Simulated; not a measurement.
# SiS2: lattice vibrations and screening

Aim: for SiS2, relax the cell, relax to small forces and stress, compute its response and compute the phonons at Γ and, if it has a gap, its response to an electric field.

Program: an electronic-structure code. Level of theory: DFT PBE+D3(BJ), scalar-relativistic, plane waves, PAW. These are calculated values, not measurements.

1 further run of the same task is left out (set aside as unsound or not needed).

## 1. The structure to begin with

The structure is orthorhombic, space group Ibam (No. 72). Conventional cell: a = 5.564 Å, b = 9.545 Å, c = 5.552 Å, α = 90.00°, β = 90.00°, γ = 90.00°. Si (site symmetry 222) has 4 S at 2.13 Å as nearest neighbours. S (site symmetry m) has 2 Si at 2.13 Å as nearest neighbours.

As a file:

```cif
data_structure
_symmetry_space_group_name_H-M 'Ibam'
_symmetry_Int_Tables_number 72
_cell_length_a 5.5640
_cell_length_b 9.5450
_cell_length_c 5.5520
_cell_angle_alpha 90.000
_cell_angle_beta 90.000
_cell_angle_gamma 90.000
_cell_volume 294.86
loop_
_atom_site_label
_atom_site_type_symbol
_atom_site_symmetry_multiplicity
_atom_site_Wyckoff_symbol
_atom_site_fract_x
_atom_site_fract_y
_atom_site_fract_z
_atom_site_occupancy
Si1 Si 4 a 0.00000 0.00000 0.75000 1
S1 S 8 j 0.70880 0.61820 0.50000 1
```

The structure comes from the Crystallography Open Database.

## 2. Probe: one point at the start

Contents of input.yaml:

```yaml
crystal:
  lattice:
    - [-2.782, 4.7725, 2.776]
    - [2.782, -4.7725, 2.776]
    - [2.782, 4.7725, -2.776]
  atoms:
    - { symbol: Si, position: [0.75, 0.75, 0.0] }
    - { symbol: Si, position: [0.25, 0.25, 0.0] }
    - { symbol: S, position: [0.1182, 0.2088, 0.327] }
    - { symbol: S, position: [0.8818, 0.7912, 0.673] }
    - { symbol: S, position: [0.6182, 0.2912, 0.9094] }
    - { symbol: S, position: [0.3818, 0.7088, 0.0906] }
basis:
  ecutwfc: 240.0
kpoints:
  mp_grid: { grid: [4, 4, 4] }
hamiltonian:
  xc: pbe
  dispersion: d3bj
scf:
  occupations: { method: gaussian, width: 0.1 }
output:
  forces: true
  stress: true
  eigenvalues: true
```

On the command line:

```bash
dft run input.yaml --threads 1 --pin off --max-ram 2560MiB --backend cpu --events-out ev --progress --plain --runs-dir out
```

Output (excerpt; [...] marks lines left out):

```text
[...]
SCF converged after 6 iterations
Free energy (F): -4884.701847 eV
[...]
E sigma→0 (E₀):  -4884.701847 eV
Fermi energy:    4.372719 eV
[...]
--- Forces (eV/Å), atoms counted from 1 ---
  atom   1  Si     0.00000000     0.00000000     0.00000000
  atom   2  Si     0.00000000     0.00000000     0.00000000
  atom   3  S      0.25732901     0.23422565    -0.00000000
  atom   4  S     -0.25732901    -0.23422565     0.00000000
  atom   5  S     -0.25732901     0.23422565     0.00000000
  atom   6  S      0.25732901    -0.23422565     0.00000000
[...]
--- Stress (GPa, compression-positive) ---
        0.886974       0.000000       0.000000
        0.000000       0.835007       0.000000
        0.000000       0.000000       0.678553
  P = ⅓ Tr σ = 0.8002 GPa (8.002 kbar)
--- Band table (eV; the first three rows and the last of 18) ---
  k-point 0: bands = ["-11.7091", "-9.5799", "-9.0039", "-8.8561", "-4.6596", "-2.9823", "-1.8199", "-1.0384", "-0.8632", "0.1016", "0.1040", "1.0000", "1.2863", "2.1787", "2.2570", "2.4058", "6.5064", "6.9309", "6.9400", "8.5171", "9.1285"]
[...]
```

Run time: 1.9 s. Hardware: 1 thread of Intel Xeon Platinum 8259CL at 2.50GHz (Skylake/Cascade Lake), shared host; peak memory 0.39 GiB.

From the probe: pressure 0.8 GPa, largest force 0.35 eV/Å, gap on this mesh 2.83 eV. The cutoff lies under the recommended one, so pressure and forces carry a basis error. By this gap the next run takes a mesh of 6×6×6 and a smearing of 0.02 eV.

## 3. Relaxing cell and atoms

Changes to input.yaml since step 2:

```diff
@@ -15,3 +15,3 @@
 kpoints:
-  mp_grid: { grid: [4, 4, 4] }
+  mp_grid: { grid: [6, 6, 6] }
 hamiltonian:
@@ -20,3 +20,3 @@
 scf:
-  occupations: { method: gaussian, width: 0.1 }
+  occupations: { method: gaussian, width: 0.02 }
 output:
@@ -25 +25,6 @@
   eigenvalues: true
+relax:
+  adjacent_minimum: "off"
+  f_tol: 0.005
+  max_steps: 80
+  cell: { stress_tol: 0.05 }
```

On the command line:

```bash
dft run input.yaml --threads 1 --pin off --max-ram 2560MiB --backend cpu --events-out ev --progress --plain --runs-dir out
```

Output:

```text
Warning: basis.ecutwfc = 240 eV is below the records' recommended 420 eV, and the density's cutoff is lower with it unless basis.ecutrho_ratio is high enough to keep the records' density cutoff: compare with a run at a higher cutoff
Warning: RAYON_NUM_THREADS=1 ignored (pool sized by the plan → 1); use --threads N
Engine: dft, x86_64-unknown-linux-gnu
Pseudopotentials: kind: paw
Pseudopotential: Si, paw, valence charge 4, recommended cutoff 420 eV (normal), Si.paw
Pseudopotential: S, paw, valence charge 6, recommended cutoff 420 eV (normal), S.paw
Functional definition: PBE
  parameter kappa = 0.804
  parameter beta = 0.06672455060314922
  exchange = pbe_x(kappa = kappa, mu = beta*pi^2/3)
  correlation = pbe_c(beta = beta)
Crystal: 6 atoms, lattice volume = 147.429 Å³
Basis set: ecut = 240 eV, 1221 PW (Γ), exchange–correlation on 64×64×64 points (8 copies of the dense FFT grid, shifted against one another)
Bands: 22, of which v1, the nominal top of the filled ones, is band 16 counted from 1 (15 counted from 0)
Symmetry: 8 space group operations
Space group: Ibam (ITA 72), of the structure as read, at distance tolerance 5.3e-5 Å
k-points: 46 of 216
Non-local potential: Si, projectors of the file, l = 0: 2, l = 1: 2, l = 2: 2
Non-local potential: S, projectors of the file, l = 0: 2, l = 1: 2, l = 2: 2
PAW form: soft (Blöchl's): semilocal exchange-correlation on the pseudo side does not see the compensation charge
PAW one-centre angular grid: Si, 110 points (default); XC on 64 Gauss nodes
PAW one-centre angular grid: S, 110 points (default); XC on 64 Gauss nodes
Initial density: superposition of atomic densities (neutral atoms: chi_scale 0, normalization atom), corrected by the library's trained network
Initial wavefunctions: pseudopotential atomic-orbital guess
Functional: x = pbe(κ = 0.804, μ = 0.2195149727645171), c = pbe(β = 0.06672455060314922)
SCF iter   1: F=—  HF=-4884.700746 eV  |F-HF|=—  |Δ(HF+E_count)|=         —  Δρ=3.14e-3  dr2=3.80e-3  ethr=1.77e-3  ⟨swp⟩=7.2  Hψ=5892  notcnv=0
preconditioner: auto → Resta (q_TF=auto, 2.115 Å⁻¹)  ε∞=3.8  [insulator: Δε(μ)=2.837 eV  Ē_g=10.259 eV  σ=0.020 eV  W_gap=1.00  n_scr=22 (ndim 8)  ℏωp=17.3 eV  f_vac=0.011  D(μ)=0.00/eV (n_scr^D=0)  ε∞_Penn≈3.8]
SCF iter   2: F=—  HF=-4884.700098 eV  |F-HF|=—  |Δ(HF+E_count)|=   6.47e-4  Δρ=1.64e-3  dr2=8.36e-4  ethr=1.19e-5  ⟨swp⟩=2.0  Hψ=2317  notcnv=0  defer=75
SCF iter   3: F=—  HF=-4884.702162 eV  |F-HF|=—  |Δ(HF+E_count)|=   2.06e-3  Δρ=4.38e-4  dr2=1.66e-4  ethr=2.61e-6  ⟨swp⟩=2.0  Hψ=1623  notcnv=0  defer=75
SCF iter   4: F=—  HF=-4884.702334 eV  |F-HF|=—  |Δ(HF+E_count)|=   1.72e-4  Δρ=9.99e-5  dr2=1.95e-5  ethr=5.20e-7  ⟨swp⟩=2.8  Hψ=1735  notcnv=0  defer=75
SCF iter   5: F=—  HF=-4884.702152 eV  |F-HF|=—  |Δ(HF+E_count)|=   1.82e-4  Δρ=2.22e-5  dr2=7.57e-7  ethr=6.09e-8  ⟨swp⟩=2.0  Hψ=1463  notcnv=0  defer=75
SCF iter   6: F=-4884.702154 eV  HF=-4884.702154 eV  |F-HF|=2.35e-8  |Δ(HF+E_count)|=   1.35e-6  Δρ=3.47e-6  dr2=1.92e-8  ethr=3.13e-10  ⟨swp⟩=9.3  Hψ=5106  notcnv=0
SCF 1 converged in 6 iterations: F = -4884.702154 eV  dr2 = 1.92e-8
relax step   1: F+E_penalty+E_count = -4884.70215368 eV  Δ(F+E_penalty+E_count) = +0.000e0 eV  max|allowed force component| = 2.571e-1 eV/Å  Δτ_max = 0.0000 Å  P = +0.812 GPa  Ω = 147.429 Å³  (6 SCF iters, dr2 threshold 1.00e-7 eV, accepted)
Crystal: 6 atoms, lattice volume = 143.059 Å³
Basis set: ecut = 240 eV, 1215 PW (Γ), exchange–correlation on 64×64×64 points (8 copies of the dense FFT grid, shifted against one another)
Initial density: handed on by an earlier stage of this run
Initial wavefunctions: those handed on with the density
iter 1 solved again at ethr=2.32e-5 eV; its pass at ethr=3.10e-3 eV (dr2=7.42e-3 eV) is discarded
SCF iter   1: F=—  HF=-4884.783157 eV  |F-HF|=—  |Δ(HF+E_count)|=         —  Δρ=2.67e-3  dr2=7.23e-3  ethr=2.32e-5  ⟨swp⟩=2.2  Hψ=6638  notcnv=0
preconditioner: auto → Resta (q_TF=auto, 2.126 Å⁻¹)  ε∞=4.0  [insulator: Δε(μ)=2.680 eV  Ē_g=10.223 eV  σ=0.020 eV  W_gap=1.00  n_scr=22 (ndim 8)  ℏωp=17.6 eV  f_vac=0.000  D(μ)=0.00/eV (n_scr^D=0)  ε∞_Penn≈4.0]
SCF iter   2: F=—  HF=-4884.781861 eV  |F-HF|=—  |Δ(HF+E_count)|=   1.30e-3  Δρ=1.32e-3  dr2=1.63e-3  ethr=2.26e-5  ⟨swp⟩=1.3  Hψ=1166  notcnv=0
SCF iter   3: F=—  HF=-4884.781674 eV  |F-HF|=—  |Δ(HF+E_count)|=   1.87e-4  Δρ=2.28e-4  dr2=7.37e-5  ethr=5.10e-6  ⟨swp⟩=2.0  Hψ=1748  notcnv=0
SCF iter   4: F=—  HF=-4884.781297 eV  |F-HF|=—  |Δ(HF+E_count)|=   3.77e-4  Δρ=5.85e-5  dr2=6.62e-6  ethr=2.30e-7  ⟨swp⟩=2.9  Hψ=1857  notcnv=0
SCF iter   5: F=-4884.781304 eV  HF=-4884.781304 eV  |F-HF|=2.96e-7  |Δ(HF+E_count)|=   6.87e-6  Δρ=1.10e-5  dr2=1.65e-7  ethr=1.87e-9  ⟨swp⟩=4.4  Hψ=5121  notcnv=0
SCF 2 converged in 5 iterations: F = -4884.781304 eV  dr2 = 1.65e-7
relax step   2: F+E_penalty+E_count = -4884.78130417 eV  Δ(F+E_penalty+E_count) = -7.915e-2 eV  max|allowed force component| = 3.032e-2 eV/Å  Δτ_max = 0.0406 Å  P = +0.371 GPa  Ω = 143.059 Å³  energy of the carried Pulay correction = +6.956e-2 eV  (5 SCF iters, dr2 threshold 6.00e-7 eV, accepted)
Crystal: 6 atoms, lattice volume = 144.947 Å³
Basis set: ecut = 240 eV, 1217 PW (Γ), exchange–correlation on 64×64×64 points (8 copies of the dense FFT grid, shifted against one another)
iter 1 solved again at ethr=3.40e-6 eV; its pass at ethr=3.10e-3 eV (dr2=1.09e-3 eV) is discarded
SCF iter   1: F=—  HF=-4884.755026 eV  |F-HF|=—  |Δ(HF+E_count)|=         —  Δρ=9.33e-4  dr2=1.03e-3  ethr=3.40e-6  ⟨swp⟩=2.6  Hψ=6381  notcnv=0
preconditioner: auto → Resta (q_TF=auto, 2.121 Å⁻¹)  ε∞=3.9  [insulator: Δε(μ)=2.705 eV  Ē_g=10.207 eV  σ=0.020 eV  W_gap=1.00  n_scr=22 (ndim 8)  ℏωp=17.4 eV  f_vac=0.004  D(μ)=0.00/eV (n_scr^D=0)  ε∞_Penn≈3.9]
SCF iter   2: F=—  HF=-4884.754811 eV  |F-HF|=—  |Δ(HF+E_count)|=   2.15e-4  Δρ=4.64e-4  dr2=2.57e-4  ethr=3.23e-6  ⟨swp⟩=2.0  Hψ=1644  notcnv=0
SCF iter   3: F=—  HF=-4884.754460 eV  |F-HF|=—  |Δ(HF+E_count)|=   3.51e-4  Δρ=6.46e-5  dr2=6.36e-6  ethr=8.02e-7  ⟨swp⟩=2.5  Hψ=1751  notcnv=0
SCF iter   4: F=—  HF=-4884.754465 eV  |F-HF|=—  |Δ(HF+E_count)|=   5.13e-6  Δρ=1.55e-5  dr2=6.07e-7  ethr=1.87e-9  ⟨swp⟩=7.2  Hψ=5044  notcnv=0
SCF iter   5: F=-4884.754466 eV  HF=-4884.754466 eV  |F-HF|=5.08e-8  |Δ(HF+E_count)|=   3.70e-7  Δρ=4.88e-6  dr2=5.02e-8  ethr=1.87e-9  ⟨swp⟩=5.1  Hψ=3859  notcnv=0
SCF 3 converged in 5 iterations: F = -4884.754466 eV  dr2 = 5.02e-8
relax step   3: F+E_penalty+E_count = -4884.75446584 eV  Δ(F+E_penalty+E_count) = +2.684e-2 eV  max|allowed force component| = 2.137e-2 eV/Å  Δτ_max = 0.0125 Å  P = +0.175 GPa  Ω = 144.947 Å³  energy of the carried Pulay correction = +3.924e-2 eV  (5 SCF iters, dr2 threshold 6.00e-7 eV, accepted)
[... from here on, the SCF cycles and remarks between the steps are left out ...]
relax step   4: F+E_penalty+E_count = -4884.75031404 eV  Δ(F+E_penalty+E_count) = +4.152e-3 eV  max|allowed force component| = 5.496e-4 eV/Å  Δτ_max = 0.0022 Å  P = +0.002 GPa  Ω = 145.224 Å³  energy of the carried Pulay correction = +3.483e-2 eV  (4 SCF iters, dr2 threshold 2.43e-7 eV, accepted)
relax step   5: F+E_penalty+E_count = -4884.71646829 eV  Δ(F+E_penalty+E_count) = +3.385e-2 eV  max|allowed force component| = 2.414e-3 eV/Å  Δτ_max = 0.0000 Å  P = -0.130 GPa  Ω = 145.224 Å³  stress off target by 2.02e-1 GPa  SCF on the basis re-selected at this cell (its energy is not comparable with the rows above)  (6 SCF iters)
relax step   6: F+E_penalty+E_count = -4884.73312583 eV  Δ(F+E_penalty+E_count) = -1.666e-2 eV  max|allowed force component| = 1.202e-3 eV/Å  Δτ_max = 0.0060 Å  P = -0.042 GPa  Ω = 144.212 Å³  energy of the carried Pulay correction = +1.590e-2 eV  (5 SCF iters, dr2 threshold 1.02e-7 eV, accepted)
relax step   7: F+E_penalty+E_count = -4884.73841691 eV  Δ(F+E_penalty+E_count) = -5.291e-3 eV  max|allowed force component| = 1.166e-3 eV/Å  Δτ_max = 0.0030 Å  P = -0.006 GPa  Ω = 143.878 Å³  energy of the carried Pulay correction = +2.112e-2 eV  (5 SCF iters, dr2 threshold 8.05e-9 eV, accepted)
relax step   8: F+E_penalty+E_count = -4884.71749661 eV  Δ(F+E_penalty+E_count) = +2.092e-2 eV  max|allowed force component| = 2.829e-3 eV/Å  Δτ_max = 0.0000 Å  P = -0.038 GPa  Ω = 143.878 Å³  stress off target by 1.00e-1 GPa  SCF on the basis re-selected at this cell (its energy is not comparable with the rows above)  (5 SCF iters)
relax step   9: F+E_penalty+E_count = -4884.72514400 eV  Δ(F+E_penalty+E_count) = -7.647e-3 eV  max|allowed force component| = 4.098e-4 eV/Å  Δτ_max = 0.0032 Å  P = -0.008 GPa  Ω = 143.406 Å³  energy of the carried Pulay correction = +7.459e-3 eV  (5 SCF iters, dr2 threshold 2.52e-8 eV, accepted)
relax step  10: F+E_penalty+E_count = -4884.71895618 eV  Δ(F+E_penalty+E_count) = +6.188e-3 eV  max|allowed force component| = 7.409e-4 eV/Å  Δτ_max = 0.0000 Å  P = -0.014 GPa  Ω = 143.406 Å³  stress off target by 5.23e-2 GPa  SCF on the basis re-selected at this cell (its energy is not comparable with the rows above)  (5 SCF iters)
relax step  11: F+E_penalty+E_count = -4884.72172754 eV  Δ(F+E_penalty+E_count) = -2.771e-3 eV  max|allowed force component| = 1.760e-3 eV/Å  Δτ_max = 0.0013 Å  P = -0.006 GPa  Ω = 143.234 Å³  energy of the carried Pulay correction = +2.715e-3 eV  (5 SCF iters, dr2 threshold 6.85e-9 eV, accepted)
iter 1 solved again at ethr=1.63e-6 eV; its pass at ethr=3.10e-3 eV (dr2=5.21e-4 eV) is discarded
SCF iter   1: F=—  HF=-4884.719028 eV  |F-HF|=—  |Δ(HF+E_count)|=         —  Δρ=3.23e-5  dr2=2.68e-7  ethr=1.63e-6  ⟨swp⟩=3.3  Hψ=8518  notcnv=0
eigensolver tolerance schedule: the retry pair's looser diagonalisation over-reported the residual by 1943.45 of it (diagonalisation noise at an unbounded share of the residual, at the tolerance the schedule requests for it); recorded, not acted on — ethr = c·dr2/N_el stays at c = 1.0e-1
preconditioner: auto → Resta (q_TF=auto, 2.125 Å⁻¹)  ε∞=4.0  [insulator: Δε(μ)=2.657 eV  Ē_g=10.206 eV  σ=0.020 eV  W_gap=1.00  n_scr=22 (ndim 8)  ℏωp=17.6 eV  f_vac=0.000  D(μ)=0.00/eV (n_scr^D=0)  ε∞_Penn≈4.0]
SCF iter   2: F=—  HF=-4884.718670 eV  |F-HF|=—  |Δ(HF+E_count)|=   3.58e-4  Δρ=1.65e-5  dr2=6.06e-8  ethr=8.37e-10  ⟨swp⟩=2.4  Hψ=1901  notcnv=0
SCF iter   3: F=—  HF=-4884.718670 eV  |F-HF|=—  |Δ(HF+E_count)|=   1.90e-7  Δρ=2.39e-6  dr2=5.69e-9  ethr=1.89e-10  ⟨swp⟩=2.0  Hψ=1487  notcnv=0
SCF iter   4: F=—  HF=-4884.718670 eV  |F-HF|=—  |Δ(HF+E_count)|=   1.96e-9  Δρ=6.46e-7  dr2=3.80e-10  ethr=1.78e-11  ⟨swp⟩=2.9  Hψ=1892  notcnv=0
SCF iter   5: F=-4884.718670 eV  HF=-4884.718670 eV  |F-HF|=1.91e-11  |Δ(HF+E_count)|=  1.26e-10  Δρ=2.12e-7  dr2=5.02e-11  ethr=1.00e-12  ⟨swp⟩=4.8  Hψ=3600  notcnv=0
SCF 12 converged in 5 iterations: F = -4884.718670 eV  dr2 = 5.02e-11
relax step  12: F+E_penalty+E_count = -4884.71867038 eV  Δ(F+E_penalty+E_count) = +3.057e-3 eV  max|allowed force component| = 1.721e-3 eV/Å  Δτ_max = 0.0000 Å  P = -0.005 GPa  Ω = 143.234 Å³  stress off target by 2.34e-2 GPa  SCF on the basis re-selected at this cell (its energy is not comparable with the rows above)  (5 SCF iters)
basis re-selected at this cell: Δ(F+E_penalty+E_count) = +3.057e-3 eV, ΔP = +0.001 GPa vs the last step (what re-selecting the basis moved, of the pressure what is left beyond the Pulay correction that the steps carried, after the strain that the cell walked since its last selection, with what the two solves' SCF thresholds leave and, on support functions, any second-order correction that the steps lacked; it is no measure of the basis error at this ecutwfc). This SCF's stress stands 2.34e-2 GPa from its target on what of the cell is left free (relax.cell.stress_tol is 5.00e-2 GPa) and its largest allowed force component is 1.72e-3 eV/Å (relax.f_tol is 5.00e-3 eV/Å): within both
SCF converged after 5 iterations
Free energy (F): -4884.718670 eV
Harris-Foulkes:  -4884.718670 eV  (|F-HF|=1.91e-11)
Internal energy: -4884.718670 eV  (E = F + TS)
E sigma→0 (E₀):  -4884.718670 eV
Fermi energy:    4.585062 eV
--- Per-component energies (eV) ---
  E_band       = -72.487329
  E_kinetic    = 512.202313
  E_local      = -795.214634  (includes V_loc(G=0)·N_el)
  E_nonlocal   = 164.998533
  E_hartree    = 257.601179
  E_xc         = -499.868481
  E_vxc        = -444.500322  (∫ρ·V_xc dr)
  E_paw        = -3427.031961  (= ΣΔE_a)
  E_vpaw       = -25.175742  (= ΣTr[D̂ρ^β])
  E_aug_tail   = 0.000175  (compensation charges beyond the density's cutoff)
  E_ewald      = -1095.932085
  E_disp       = -1.473708  (pairwise vdW)
  E_smearing   = -0.000000  (= −TS)
  E_closure    = -0.000000  (closes the sum)
  Σ components = -4884.718670   (vs F -4884.718670, Δ=0.00e0)
--- Forces (eV/Å), atoms counted from 1 ---
  atom   1  Si     0.00000000     0.00000000    -0.00000000
  atom   2  Si    -0.00000000     0.00000000     0.00000000
  atom   3  S      0.00172095    -0.00160983     0.00000000
  atom   4  S     -0.00172095     0.00160983    -0.00000000
  atom   5  S     -0.00172095    -0.00160983    -0.00000000
  atom   6  S      0.00172095     0.00160983     0.00000000
  max |Σ_I F_I| component: 0.00e0 eV/Å
--- Stress (GPa, compression-positive) ---
       -0.023406      -0.000000      -0.000000
       -0.000000       0.012800       0.000000
       -0.000000       0.000000      -0.004313
  P = ⅓ Tr σ = -0.0050 GPa (-0.050 kbar)
--- Band table (eV; the first three rows and the last of 46) ---
  k-point 0: bands = ["-11.3883", "-9.2412", "-8.7110", "-8.5435", "-4.2935", "-2.7939", "-1.5308", "-0.7527", "-0.5251", "0.3373", "0.3432", "1.2052", "1.6510", "2.5357", "2.5984", "2.6139", "6.6480", "7.0582", "7.1980", "8.7826", "9.2966", "9.5156"]
  k-point 1: bands = ["-11.3493", "-9.2451", "-8.7547", "-8.5874", "-4.2995", "-2.6946", "-1.5618", "-0.6881", "-0.5429", "0.2865", "0.4312", "1.4150", "1.5852", "2.1053", "2.5017", "2.8366", "6.9248", "7.1658", "7.5414", "8.5250", "9.0140", "9.2344"]
  k-point 2: bands = ["-11.2651", "-9.2491", "-8.8740", "-8.6565", "-4.3110", "-2.4830", "-1.5767", "-0.7208", "-0.3876", "0.1728", "0.7454", "1.3001", "1.4242", "1.7843", "2.4037", "3.1191", "7.2306", "7.6464", "8.0390", "8.0737", "8.5672", "9.1847"]
  k-point 45: bands = ["-11.1901", "-9.2913", "-8.9650", "-8.7239", "-4.4666", "-2.2893", "-1.1305", "-0.2887", "-0.1498", "0.8550", "0.9869", "1.1616", "1.1811", "1.2976", "1.8517", "2.9408", "5.9135", "7.0354", "7.3428", "8.2293", "8.4024", "8.9615"]
--- Relaxed structure (8 steps of the walk, 8 accepted, 4 SCFs on fresh bases) ---
  F+E_penalty+E_count = -4884.71867038 eV   max|allowed force component| = 1.721e-3 eV/Å   (the final SCF, on the basis selected at the relaxed cell)
  cell:  # Å, volume = 143.2337 Å³
    - [-2.72214552053386, 4.751372008203895, 2.7685651026646028]
    - [2.72214552053386, -4.751372008203895, 2.7685651026646028]
    - [2.72214552053386, 4.751372008203895, -2.7685651026646028]
  atoms:
    - { symbol: Si, position: [0.7500000000000001, 0.7500000000000001, 1.2116105995996555e-19] }
    - { symbol: Si, position: [0.25000000000000006, 0.25000000000000006, 1.2116105995996557e-19] }
    - { symbol: S, position: [0.11976906506264857, 0.21598043104110898, 0.3357494961037576] }
    - { symbol: S, position: [0.8802309349373514, 0.7840195689588909, 0.6642505038962423] }
    - { symbol: S, position: [0.6197690650626486, 0.28401956895889097, 0.9037886340215395] }
    - { symbol: S, position: [0.38023093493735155, 0.7159804310411091, 0.09621136597846044] }
```

It took 50 s on 1 thread of Intel Xeon Platinum 8259CL at 2.50GHz (Skylake/Cascade Lake), shared host; peak memory 0.4 GiB.

Relaxation path:

| step | E - E(step 1) (eV/cell) | largest force component (eV/Å) | pressure (GPa) | volume (Å³) |
| --- | --- | --- | --- | --- |
| 1 | 0.0000 | 0.2571 | 0.81 | 147.43 |
| 2 | -0.0792 | 0.0303 | 0.37 | 143.06 |
| 3 | -0.0523 | 0.0214 | 0.18 | 144.95 |
| 4 | -0.0482 | 0.0006 | 0.00 | 145.22 |
| 5 | -0.0143 | 0.0024 | -0.13 | 145.22 |
| 6 | -0.0310 | 0.0012 | -0.04 | 144.21 |
| 7 | -0.0363 | 0.0012 | -0.01 | 143.88 |
| 8 | -0.0153 | 0.0028 | -0.04 | 143.88 |
| 9 | -0.0230 | 0.0004 | -0.01 | 143.41 |
| 10 | -0.0168 | 0.0007 | -0.01 | 143.41 |
| 11 | -0.0196 | 0.0018 | -0.01 | 143.23 |
| 12 | -0.0165 | 0.0017 | 0.00 | 143.23 |

Step 1 is the start. Steps 5, 8, 10, 12 each repeat the geometry before them on a plane-wave basis chosen anew, so the energy can jump there without any move. The walk judges its steps with a correction for the finite basis (Pulay term) that this column leaves out, so accepted steps can climb here and lower ones be refused. The cutoff lies under the recommended one, as the log warns, so the cell and pressures carry a basis error.

Lengths and angles in the start's conventional setting:

|  | before | after | change |
| --- | --- | --- | --- |
| a (Å) | 5.564 | 5.444 | -2.2 % |
| b (Å) | 9.545 | 9.503 | -0.4 % |
| c (Å) | 5.552 | 5.537 | -0.3 % |
| volume (Å³/atom) | 24.57 | 23.87 | -2.8 % |
| shortest distance (Å) | 2.133 | 2.143 | +0.5 % |
| space group (0.01 Å) | Ibam | Ibam | same |

Forces and stress were held to the start's 8 operations: a distortion of lower symmetry was not tested.

(Continued in part 2 of 3.)
